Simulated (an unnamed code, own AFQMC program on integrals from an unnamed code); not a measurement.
**TaCH3F2 (triplet): AFQMC on the coupled-cluster ladder as a fragment species, def2-SVP**

Aim: compute TaCH3F2 (triplet) with auxiliary-field quantum Monte Carlo on the same integrals as coupled cluster, and set the energies side by side.

Computed with the unnamed code, Gaussian basis, and an in-house AFQMC program on its integrals; all values are calculated. Level: def2-SVP, frozen cores.

To be run: PBE (unrestricted); r2SCAN (unrestricted); CCSD(T) on UHF; PBE0 (unrestricted); B3LYP (unrestricted); CCSD(T) on UHF; wB97M-V (unrestricted); B2PLYP (unrestricted); CCSD(T) on UHF; PBE (unrestricted); r2SCAN (unrestricted); PBE0 (unrestricted); B3LYP (unrestricted); wB97M-V (unrestricted); B2PLYP (unrestricted); Phaseless AFQMC, CISD trial on UHF.

2 further runs of the same task are left out: 2 that didn't finish. Runs told in other sessions of the task aren't counted.

## (1) The geometry

The geometry is a PBE0/def2-SVP stationary point (not a proven minimum). No spin-orbit coupling is included. Elements past krypton take def2 core potentials.

7 atoms, charge 0, spin multiplicity 3.

Atoms are counted from 1 here; the program's logs count them from 0.

Bond lengths: C1–Ta2 2.151 Å, C1–H5 1.105 Å, C1–H6 1.105 Å, C1–H7 1.107 Å, Ta2–F3 1.880 Å, Ta2–F4 1.880 Å. Angles: Ta2–C1–H5 113.4°, Ta2–C1–H6 113.4°, Ta2–C1–H7 107.2°, H5–C1–H6 108.4°, H5–C1–H7 107.0°, H6–C1–H7 107.0°, C1–Ta2–F3 106.9°, C1–Ta2–F4 109.5°, F3–Ta2–F4 143.6°.

## (2) PBE (unrestricted)

in.yaml

```yaml
crystal:
  periodic: [false, false, false]
  atoms:
    - {symbol: C, position_ang: [-0.939547, -0.176594, 0.609185]}
    - {symbol: Ta, position_ang: [0.734180, -0.456031, -0.712002]}
    - {symbol: F, position_ang: [2.016885, -1.451913, 0.235511]}
    - {symbol: F, position_ang: [0.378229, 0.371313, -2.361672]}
    - {symbol: H, position_ang: [-1.424513, -1.123067, 0.910610]}
    - {symbol: H, position_ang: [-0.686611, 0.391668, 1.522857]}
    - {symbol: H, position_ang: [-1.696622, 0.414724, 0.058911]}
basis:
  gaussian: {orbitals: def2-SVP}
magnetization: {spin_polarized: true, initial_magnetization: 2}
hamiltonian: {xc: {name: PBE}}
output: {orbitals: {seedname: orbitals}}
```

Run with:

```console
dft run in.yaml --threads 1 --pin off --events-out ev --progress --plain --max-ram 8192MiB --backend cpu
```

Log:

```text
Functional definition: PBE
  name "PBE"
  cite "Perdew, Burke & Ernzerhof, Phys. Rev. Lett. 77, 3865 (1996) doi:10.1103/PhysRevLett.77.3865"
  parent pbe
  parameter kappa = 0.804
  parameter beta = 0.06672455060314922
  exchange = pbe_x(kappa = kappa, mu = beta*pi^2/3)
  correlation = pbe_c(beta = beta)
932 factors; their error is unknown
mean field evaluation 1: about -8052.0819 eV, gradient 4.9e1 eV
mean field evaluation 2: about -7994.5663 eV, gradient 1.2e2 eV
mean field evaluation 4: about -8061.9202 eV, gradient 1.3e1 eV
mean field evaluation 8: about -8062.6600 eV, gradient 2.6e-1 eV
mean field evaluation 16: about -8062.6086 eV, gradient 3.8e-4 eV
mean field -8062.60860531 eV, -296.2954012128 hartree, gradient 2.7e-5 eV, S^2 2.005448; 3 other end points of the search recorded, 0 dependent functions left out
reference -8062.60866106 eV, -296.2954032616 hartree; 21, 19 occupied and 68, 70 virtual orbitals, 932 factors
Total energy: -8062.60866106 eV, -296.2954032616 hartree
```

It took 3.3 s on 1 thread of AMD EPYC 7R13 (Zen 3), shared host; peak memory 2.3 GiB.

From the report: ⟨S²⟩ of the determinant 2.005 (pure triplet: 2.00).

## (3) r2SCAN (unrestricted)

in.yaml: that of step 2 with these lines changed.

```diff
@@ -13,3 +13,2 @@
 magnetization: {spin_polarized: true, initial_magnetization: 2}
-hamiltonian: {xc: {name: PBE}}
-output: {orbitals: {seedname: orbitals}}
+hamiltonian: {xc: {name: r2SCAN}}
```

Same command.

Log:

```text
Functional definition: r2SCAN
  name "r2SCAN"
  cite "Furness, Kaplan, Ning, Perdew & Sun, J. Phys. Chem. Lett. 11, 8208 (2020) doi:10.1021/acs.jpclett.0c02405"
  cite "Furness, Kaplan, Ning, Perdew & Sun, J. Phys. Chem. Lett. 11, 9248 (2020) doi:10.1021/acs.jpclett.0c03077"
  parent r2scan
  parameter k0 = 0.174
  parameter k1 = 0.065
  parameter a1 = 4.9479
  exchange = r2scan_x(k0 = k0, k1 = k1, a1 = a1)
  correlation = r2scan_c
932 factors; their error is unknown
mean field evaluation 1: about -8057.1073 eV, gradient 4.7e1 eV
mean field evaluation 2: about -8022.6769 eV, gradient 9.9e1 eV
mean field evaluation 4: about -8066.0964 eV, gradient 7.7e0 eV
mean field evaluation 8: about -8066.3503 eV, gradient 1.9e-1 eV
mean field evaluation 16: about -8066.2984 eV, gradient 7.5e-4 eV
mean field -8066.29835503 eV, -296.4309970139 hartree, gradient 2.0e-5 eV, S^2 2.007493; 3 other end points of the search recorded, 0 dependent functions left out
reference -8066.29838138 eV, -296.4309979822 hartree; 21, 19 occupied and 68, 70 virtual orbitals, 932 factors
Total energy: -8066.29838138 eV, -296.4309979822 hartree
```

Run time: 8.5 s. Hardware: 1 thread of AMD EPYC 7R13 (Zen 3), shared host; peak memory 2.3 GiB.

From the report: ⟨S²⟩ of the determinant 2.007 (pure triplet: 2.00).

## (4) CCSD(T) on UHF

in.yaml: that of step 3 with these lines changed.

```diff
@@ -13,2 +13,2 @@
 magnetization: {spin_polarized: true, initial_magnetization: 2}
-hamiltonian: {xc: {name: r2SCAN}}
+correlation: {method: ccsd_t, electrons: outside_noble_gas, hamiltonian_folder: ham}
```

Run with:

```console
dft run in.yaml --threads 1 --pin off --events-out ev --progress --plain --max-ram 24576MiB --backend cuda --devices 0, --max-vram 18GiB
```

Log (excerpt; [...] marks lines left out):

```text
Functional definition: HF
  name "HF"
  cite "Fock, Z. Phys. 61, 126 (1930) doi:10.1007/BF01340294"
  parent pbe
[...]
873 factors; integrals over basis functions are off by at most 1.0e-3 eV
[...]
mean field -8021.81027792 eV, -294.7960903351 hartree, gradient 6.8e-6 eV, S^2 2.011169; 7 other end points of the search recorded, 0 dependent functions left out
determinant -8021.81027792 eV, -294.7960903351 hartree, with singles and doubles -8039.33969034 eV, -295.4402843600 hartree
determinant -8020.71105394 eV, -294.7556945990 hartree, with singles and doubles -8038.11106309 eV, -295.3951331413 hartree
determinant -8019.99594066 eV, -294.7294146706 hartree, with singles and doubles -8037.27707259 eV, -295.3644845555 hartree
determinant -8019.57718809 eV, -294.7140257977 hartree, with singles and doubles -8037.03739824 eV, -295.3556766858 hartree
determinant -8018.79688181 eV, -294.6853500707 hartree, with singles and doubles -8036.35363019 eV, -295.3305486735 hartree
7 core orbitals not correlated: weight in the atoms' cores, before any rotation towards them, 0.903 or more for the frozen orbitals, at most 0.090 for the correlated occupied ones
reference -8021.81027792 eV, -294.7960903351 hartree; 14, 12 occupied and 68, 70 virtual orbitals, 873 factors
second order -16.96866917 eV of doubles, -0.00000000 eV of singles
cycle   1  -17.53082274 eV  change   -1.4e-3 eV  update   1.3e-3
[...]
cycle  11  -17.53092792 eV  change   -2.3e-6 eV  update   3.2e-6
perturbative correction -0.43556556 eV, -0.0160067392 hartree
Total energy: -8039.77677140 eV, -295.4563467924 hartree
```

Wall time 17 s (1 × NVIDIA H100 80GB HBM3 with 1 thread of AMD EPYC 7R13 (Zen 3), shared host); peak host memory 2.3 GiB.

From the report: ⟨S²⟩ of the determinant 2.011 (pure triplet: 2.00); correlation -17.9665 eV; T1 0.020; largest double amplitude 0.03.

This run also writes the integrals to the folder ham.

## (5) PBE0 (unrestricted)

in.yaml: that of step 4 with these lines changed.

```diff
@@ -13,2 +13,3 @@
 magnetization: {spin_polarized: true, initial_magnetization: 2}
-correlation: {method: ccsd_t, electrons: outside_noble_gas, hamiltonian_folder: ham}
+hamiltonian: {xc: {name: PBE0}}
+output: {orbitals: {seedname: orbitals}}
```

Run with:

```console
dft run in.yaml --threads 1 --pin off --events-out ev --progress --plain --max-ram 8192MiB --backend cpu
```

Log (excerpt; [...] marks lines left out):

```text
Functional definition: PBE0
  name "PBE0"
  cite "Adamo & Barone, J. Chem. Phys. 110, 6158 (1999) doi:10.1063/1.478522"
  cite "Perdew, Burke & Ernzerhof, Phys. Rev. Lett. 77, 3865 (1996) doi:10.1103/PhysRevLett.77.3865"
  parent pbe
[...]
873 factors; integrals over basis functions are off by at most 1.0e-3 eV
[...]
mean field -8061.51061706 eV, -296.2550508888 hartree, gradient 2.6e-5 eV, S^2 2.005799; 2 other end points of the search recorded, 0 dependent functions left out
reference -8061.51065920 eV, -296.2550524373 hartree; 21, 19 occupied and 68, 70 virtual orbitals, 873 factors
Total energy: -8061.51065920 eV, -296.2550524373 hartree
```

It took 5.5 s on 1 thread of AMD EPYC 7R13 (Zen 3), shared host; peak memory 2.3 GiB.

From the report: ⟨S²⟩ of the determinant 2.006 (pure triplet: 2.00).

## (6) B3LYP (unrestricted)

in.yaml: that of step 5 with these lines changed.

```diff
@@ -13,3 +13,2 @@
 magnetization: {spin_polarized: true, initial_magnetization: 2}
-hamiltonian: {xc: {name: PBE0}}
-output: {orbitals: {seedname: orbitals}}
+hamiltonian: {xc: {name: B3LYP}}
```

Same command.

Log (excerpt; [...] marks lines left out):

```text
Functional definition: B3LYP
  name "B3LYP"
  cite "Stephens, Devlin, Chabalowski & Frisch, J. Phys. Chem. 98, 11623 (1994) doi:10.1021/j100096a001"
  cite "Becke, Phys. Rev. A 38, 3098 (1988) doi:10.1103/PhysRevA.38.3098"
  cite "Lee, Yang & Parr, Phys. Rev. B 37, 785 (1988) doi:10.1103/PhysRevB.37.785"
  cite "Vosko, Wilk & Nusair, Can. J. Phys. 58, 1200 (1980) doi:10.1139/p80-159"
[...]
873 factors; integrals over basis functions are off by at most 1.0e-3 eV
[...]
mean field -8068.99440564 eV, -296.5300750466 hartree, gradient 4.1e-5 eV, S^2 2.003602; 2 other end points of the search recorded, 0 dependent functions left out
reference -8068.99467222 eV, -296.5300848430 hartree; 21, 19 occupied and 68, 70 virtual orbitals, 873 factors
Total energy: -8068.99467222 eV, -296.5300848430 hartree
```

Wall time 5.5 s (1 thread of AMD EPYC 7R13 (Zen 3), shared host); peak memory 2.3 GiB.

From the report: ⟨S²⟩ of the determinant 2.004 (pure triplet: 2.00).

## (7) CCSD(T) on UHF

in.yaml: that of step 6 with these lines changed.

```diff
@@ -11,4 +11,4 @@
 basis:
-  gaussian: {orbitals: def2-SVP}
+  gaussian: {orbitals: def2-TZVPP}
 magnetization: {spin_polarized: true, initial_magnetization: 2}
-hamiltonian: {xc: {name: B3LYP}}
+correlation: {method: ccsd_t, electrons: outside_noble_gas}
```

Run with:

```console
dft run in.yaml --threads 1 --pin off --events-out ev --progress --plain --max-ram 24576MiB --backend cuda --devices 0, --max-vram 18GiB
```

Log (excerpt; [...] marks lines left out):

```text
Functional definition: HF
  name "HF"
  cite "Fock, Z. Phys. 61, 126 (1930) doi:10.1007/BF01340294"
  parent pbe
[...]
1188 factors; integrals over basis functions are off by at most 9.9e-4 eV
[...]
mean field -8030.41315748 eV, -295.1122403277 hartree, gradient 3.7e-6 eV, S^2 2.010774; 6 other end points of the search recorded, 0 dependent functions left out
determinant -8030.41315748 eV, -295.1122403277 hartree, with singles and doubles -8052.83248410 eV, -295.9361353847 hartree
determinant -8029.30005357 eV, -295.0713345138 hartree, with singles and doubles -8051.64136355 eV, -295.8923625121 hartree
determinant -8028.55651215 eV, -295.0440098703 hartree, with singles and doubles -8050.82207542 eV, -295.8622542283 hartree
determinant -8028.24930614 eV, -295.0327202577 hartree, with singles and doubles -8050.68384511 eV, -295.8571743584 hartree
7 core orbitals not correlated: weight in the atoms' cores, before any rotation towards them, 0.882 or more for the frozen orbitals, at most 0.111 for the correlated occupied ones
reference -8030.41315748 eV, -295.1122403277 hartree; 14, 12 occupied and 170, 172 virtual orbitals, 1188 factors
second order -22.00481264 eV of doubles, -0.00000000 eV of singles
cycle   1  -22.30484825 eV  change    -2.2e0 eV  update   3.0e-2
[...]
cycle  12  -22.36230081 eV  change   -6.7e-6 eV  update   2.0e-5
perturbative correction -0.81303335 eV, -0.0298784247 hartree
Total energy: -8053.58849164 eV, -295.9639181496 hartree
```

Wall time 13 s (1 × NVIDIA H100 80GB HBM3 with 1 thread of AMD EPYC 7R13 (Zen 3), shared host); peak host memory 2.3 GiB.

From the report: ⟨S²⟩ of the determinant 2.011 (pure triplet: 2.00); correlation -23.1753 eV; T1 0.019; largest double amplitude 0.03.

## (8) wB97M-V (unrestricted)

in.yaml: that of step 7 with these lines changed.

```diff
@@ -11,4 +11,5 @@
 basis:
-  gaussian: {orbitals: def2-TZVPP}
+  gaussian: {orbitals: def2-SVP}
 magnetization: {spin_polarized: true, initial_magnetization: 2}
-correlation: {method: ccsd_t, electrons: outside_noble_gas}
+hamiltonian: {xc: {name: wB97M-V}}
+output: {orbitals: {seedname: orbitals}}
```

Run with:

```console
dft run in.yaml --threads 1 --pin off --events-out ev --progress --plain --max-ram 8192MiB --backend cpu
```

Log (excerpt; [...] marks lines left out):

```text
Functional definition: wB97M-V
  name "wB97M-V"
  cite "Mardirossian & Head-Gordon, J. Chem. Phys. 144, 214110 (2016) doi:10.1063/1.4952647"
  cite "Becke, J. Chem. Phys. 107, 8554 (1997) doi:10.1063/1.475007"
  cite "Vydrov & Van Voorhis, J. Chem. Phys. 133, 244103 (2010) doi:10.1063/1.3521275"
  # Of w^i u^j: cxij and so on, Table III.
[...]
  gx(w, u) = 1 - cx + cx01*u + cx10*w
  gss(w, u) = css00 + css04*u^4 + css10*w + css20*w^2 + css43*w^4*u^3
  gos(w, u) = cos00 + cos10*w + (cos20 + cos21*u)*w^2 + (cos60 + cos61*u)*w^6
[...]
      + integral(e_c_pw_mod_opposite_spin*gos(b97_w_opposite, b97_u_opposite)) + vv10(b, c)
873 factors; integrals over basis functions are off by at most 1.0e-3 eV
214 factors; integrals over basis functions are off by at most 7.4e-5 eV
[...]
mean field -8063.72207537 eV, -296.3363204828 hartree, gradient 6.4e-5 eV, S^2 2.003482; 2 other end points of the search recorded, 0 dependent functions left out
reference -8063.72213941 eV, -296.3363228362 hartree; 21, 19 occupied and 68, 70 virtual orbitals, 873 factors
Total energy: -8063.72213941 eV, -296.3363228362 hartree
```

It took 23 s on 1 thread of AMD EPYC 7R13 (Zen 3), shared host; peak memory 2.3 GiB.

From the report: ⟨S²⟩ of the determinant 2.003 (pure triplet: 2.00).

## (9) B2PLYP (unrestricted)

in.yaml: that of step 8 with these lines changed.

```diff
@@ -13,3 +13,3 @@
 magnetization: {spin_polarized: true, initial_magnetization: 2}
-hamiltonian: {xc: {name: wB97M-V}}
-output: {orbitals: {seedname: orbitals}}
+hamiltonian: {xc: {name: B2PLYP}}
+correlation: {electrons: outside_noble_gas}
```

The command is unchanged.

Log (excerpt; [...] marks lines left out):

```text
Functional definition: B2PLYP
  name "B2PLYP"
  cite "Grimme, J. Chem. Phys. 124, 034108 (2006) doi:10.1063/1.2148954"
  cite "Becke, Phys. Rev. A 38, 3098 (1988) doi:10.1103/PhysRevA.38.3098"
  cite "Lee, Yang & Parr, Phys. Rev. B 37, 785 (1988) doi:10.1103/PhysRevB.37.785"
[...]
873 factors; integrals over basis functions are off by at most 1.0e-3 eV
[...]
mean field -8052.16368608 eV, -295.9115575110 hartree, gradient 7.8e-6 eV, S^2 2.005299; 2 other end points of the search recorded, 0 dependent functions left out
7 core orbitals not correlated: weight in the atoms' cores, before any rotation towards them, 0.946 or more for the frozen orbitals, at most 0.049 for the correlated occupied ones
reference -8052.16385292 eV, -295.9115636422 hartree; 14, 12 occupied and 68, 70 virtual orbitals, 873 factors
second order -21.00250649 eV of doubles, -0.00000000 eV of singles
Total energy: -8057.83452968 eV, -296.1199571692 hartree
```

Run time: 7.5 s. Hardware: 1 thread of AMD EPYC 7R13 (Zen 3), shared host; peak memory 2.3 GiB.

From the report: ⟨S²⟩ of the determinant 2.005 (pure triplet: 2.00).

## (10) CCSD(T) on UHF

in.yaml: that of step 9 with these lines changed.

```diff
@@ -11,5 +11,4 @@
 basis:
-  gaussian: {orbitals: def2-SVP}
+  gaussian: {orbitals: "def2-QZVPP.json"}
 magnetization: {spin_polarized: true, initial_magnetization: 2}
-hamiltonian: {xc: {name: B2PLYP}}
-correlation: {electrons: outside_noble_gas}
+correlation: {method: ccsd_t, electrons: outside_noble_gas}
```

Run with:

```console
dft run in.yaml --threads 1 --pin off --events-out ev --progress --plain --max-ram 24576MiB --backend cuda --devices 0, --max-vram 18GiB
```

Log (excerpt; [...] marks lines left out):

```text
Functional definition: HF
  name "HF"
  cite "Fock, Z. Phys. 61, 126 (1930) doi:10.1007/BF01340294"
  parent pbe
[...]
2090 factors; integrals over basis functions are off by at most 1.1e-3 eV
[...]
mean field -8030.74545692 eV, -295.1244521070 hartree, gradient 2.5e-6 eV, S^2 2.010710; 6 other end points of the search recorded, 0 dependent functions left out
determinant -8030.74545692 eV, -295.1244521070 hartree, with singles and doubles -8055.00514919 eV, -296.0159793540 hartree
determinant -8029.63511179 eV, -295.0836476761 hartree, with singles and doubles -8053.84008187 eV, -295.9731639199 hartree
determinant -8028.89058587 eV, -295.0562868531 hartree, with singles and doubles -8053.02653859 eV, -295.9432667556 hartree
determinant -8028.59326624 eV, -295.0453605582 hartree, with singles and doubles -8052.89565090 eV, -295.9384567218 hartree
7 core orbitals not correlated: weight in the atoms' cores, before any rotation towards them, 0.881 or more for the frozen orbitals, at most 0.112 for the correlated occupied ones
reference -8030.74545692 eV, -295.1244521070 hartree; 14, 12 occupied and 321, 323 virtual orbitals, 2090 factors
second order -23.81918400 eV of doubles, -0.00000000 eV of singles
cycle   1  -23.90123799 eV  change    -2.5e0 eV  update   3.3e-2
[...]
cycle  12  -23.97829402 eV  change    6.5e-6 eV  update   2.3e-5
perturbative correction -0.93469218 eV, -0.0343493039 hartree
Total energy: -8055.65844312 eV, -296.0399874632 hartree
```

Wall time 44 s (1 × NVIDIA H100 80GB HBM3 with 1 thread of AMD EPYC 7R13 (Zen 3), shared host); peak host memory 2.3 GiB.

From the report: ⟨S²⟩ of the determinant 2.011 (pure triplet: 2.00); correlation -24.9130 eV; T1 0.018; largest double amplitude 0.03.

## (11) PBE (unrestricted)

in.yaml: that of step 10 with these lines changed.

```diff
@@ -11,4 +11,5 @@
 basis:
-  gaussian: {orbitals: "def2-QZVPP.json"}
+  gaussian: {orbitals: def2-TZVP}
 magnetization: {spin_polarized: true, initial_magnetization: 2}
-correlation: {method: ccsd_t, electrons: outside_noble_gas}
+hamiltonian: {xc: {name: PBE}}
+output: {orbitals: {seedname: orbitals}}
```

Same command.

Log:

```text
Functional definition: PBE
  name "PBE"
  cite "Perdew, Burke & Ernzerhof, Phys. Rev. Lett. 77, 3865 (1996) doi:10.1103/PhysRevLett.77.3865"
  parent pbe
  parameter kappa = 0.804
  parameter beta = 0.06672455060314922
  exchange = pbe_x(kappa = kappa, mu = beta*pi^2/3)
  correlation = pbe_c(beta = beta)
961 factors; their error is unknown
mean field evaluation 1: about -8057.5598 eV, gradient 5.8e1 eV
mean field evaluation 2: about -7980.6993 eV, gradient 1.4e2 eV
mean field evaluation 4: about -8069.6377 eV, gradient 1.7e1 eV
mean field evaluation 8: about -8070.7863 eV, gradient 9.8e-2 eV
mean field evaluation 16: about -8070.7702 eV, gradient 2.5e-4 eV
mean field -8070.77016896 eV, -296.5953331446 hartree, gradient 2.0e-5 eV, S^2 2.005560; 3 other end points of the search recorded, 0 dependent functions left out
reference -8070.77022885 eV, -296.5953353455 hartree; 21, 19 occupied and 130, 132 virtual orbitals, 961 factors
Total energy: -8070.77022885 eV, -296.5953353455 hartree
```

Run time: 4.9 s. Hardware: 1 × NVIDIA H100 80GB HBM3 with 1 thread of AMD EPYC 7R13 (Zen 3), shared host; peak host memory 2.3 GiB.

From the report: ⟨S²⟩ of the determinant 2.006 (pure triplet: 2.00).

## (12) r2SCAN (unrestricted)

in.yaml: that of step 11 with these lines changed.

```diff
@@ -13,3 +13,2 @@
 magnetization: {spin_polarized: true, initial_magnetization: 2}
-hamiltonian: {xc: {name: PBE}}
-output: {orbitals: {seedname: orbitals}}
+hamiltonian: {xc: {name: r2SCAN}}
```

The command is unchanged.

Log:

```text
Functional definition: r2SCAN
  name "r2SCAN"
  cite "Furness, Kaplan, Ning, Perdew & Sun, J. Phys. Chem. Lett. 11, 8208 (2020) doi:10.1021/acs.jpclett.0c02405"
  cite "Furness, Kaplan, Ning, Perdew & Sun, J. Phys. Chem. Lett. 11, 9248 (2020) doi:10.1021/acs.jpclett.0c03077"
  parent r2scan
  parameter k0 = 0.174
  parameter k1 = 0.065
  parameter a1 = 4.9479
  exchange = r2scan_x(k0 = k0, k1 = k1, a1 = a1)
  correlation = r2scan_c
961 factors; their error is unknown
mean field evaluation 1: about -8063.0327 eV, gradient 5.4e1 eV
mean field evaluation 2: about -8016.3253 eV, gradient 1.2e2 eV
mean field evaluation 4: about -8074.2111 eV, gradient 1.0e1 eV
mean field evaluation 8: about -8074.6290 eV, gradient 2.7e-1 eV
mean field evaluation 16: about -8074.6108 eV, gradient 5.5e-4 eV
mean field -8074.61083262 eV, -296.7364749311 hartree, gradient 2.6e-5 eV, S^2 2.007725; 3 other end points of the search recorded, 0 dependent functions left out
reference -8074.61085363 eV, -296.7364757029 hartree; 21, 19 occupied and 130, 132 virtual orbitals, 961 factors
Total energy: -8074.61085363 eV, -296.7364757029 hartree
```

It took 6 s on 1 × NVIDIA H100 80GB HBM3 with 1 thread of AMD EPYC 7R13 (Zen 3), shared host; peak host memory 2.3 GiB.

From the report: ⟨S²⟩ of the determinant 2.008 (pure triplet: 2.00).

## (13) PBE0 (unrestricted)

in.yaml: that of step 12 with these lines changed.

```diff
@@ -13,2 +13,3 @@
 magnetization: {spin_polarized: true, initial_magnetization: 2}
-hamiltonian: {xc: {name: r2SCAN}}
+hamiltonian: {xc: {name: PBE0}}
+output: {orbitals: {seedname: orbitals}}
```

Launched as before.

Log:

```text
Functional definition: PBE0
  name "PBE0"
  cite "Adamo & Barone, J. Chem. Phys. 110, 6158 (1999) doi:10.1063/1.478522"
  cite "Perdew, Burke & Ernzerhof, Phys. Rev. Lett. 77, 3865 (1996) doi:10.1103/PhysRevLett.77.3865"
  parent pbe
  parameter a = 0.25
  parameter kappa = 0.804
  parameter beta = 0.06672455060314922
  exchange = (1 - a)*pbe_x(kappa = kappa, mu = beta*pi^2/3) + a*exact_x
  correlation = pbe_c(beta = beta)
1032 factors; their error is unknown
mean field evaluation 1: about -8059.9361 eV, gradient 5.0e1 eV
mean field evaluation 2: about -8036.8550 eV, gradient 9.2e1 eV
mean field evaluation 4: about -8069.5105 eV, gradient 5.9e0 eV
mean field evaluation 8: about -8069.6507 eV, gradient 2.3e-1 eV
mean field evaluation 16: about -8069.6718 eV, gradient 6.8e-4 eV
mean field -8069.67183073 eV, -296.5549699595 hartree, gradient 5.8e-5 eV, S^2 2.005905; 2 other end points of the search recorded, 0 dependent functions left out
reference -8069.67187364 eV, -296.5549715362 hartree; 21, 19 occupied and 130, 132 virtual orbitals, 1032 factors
Total energy: -8069.67187364 eV, -296.5549715362 hartree
```

It took 7 s on 1 × NVIDIA H100 80GB HBM3 with 1 thread of AMD EPYC 7R13 (Zen 3), shared host; peak host memory 2.3 GiB.

From the report: ⟨S²⟩ of the determinant 2.006 (pure triplet: 2.00).

(Continued in part 2 of 2.)
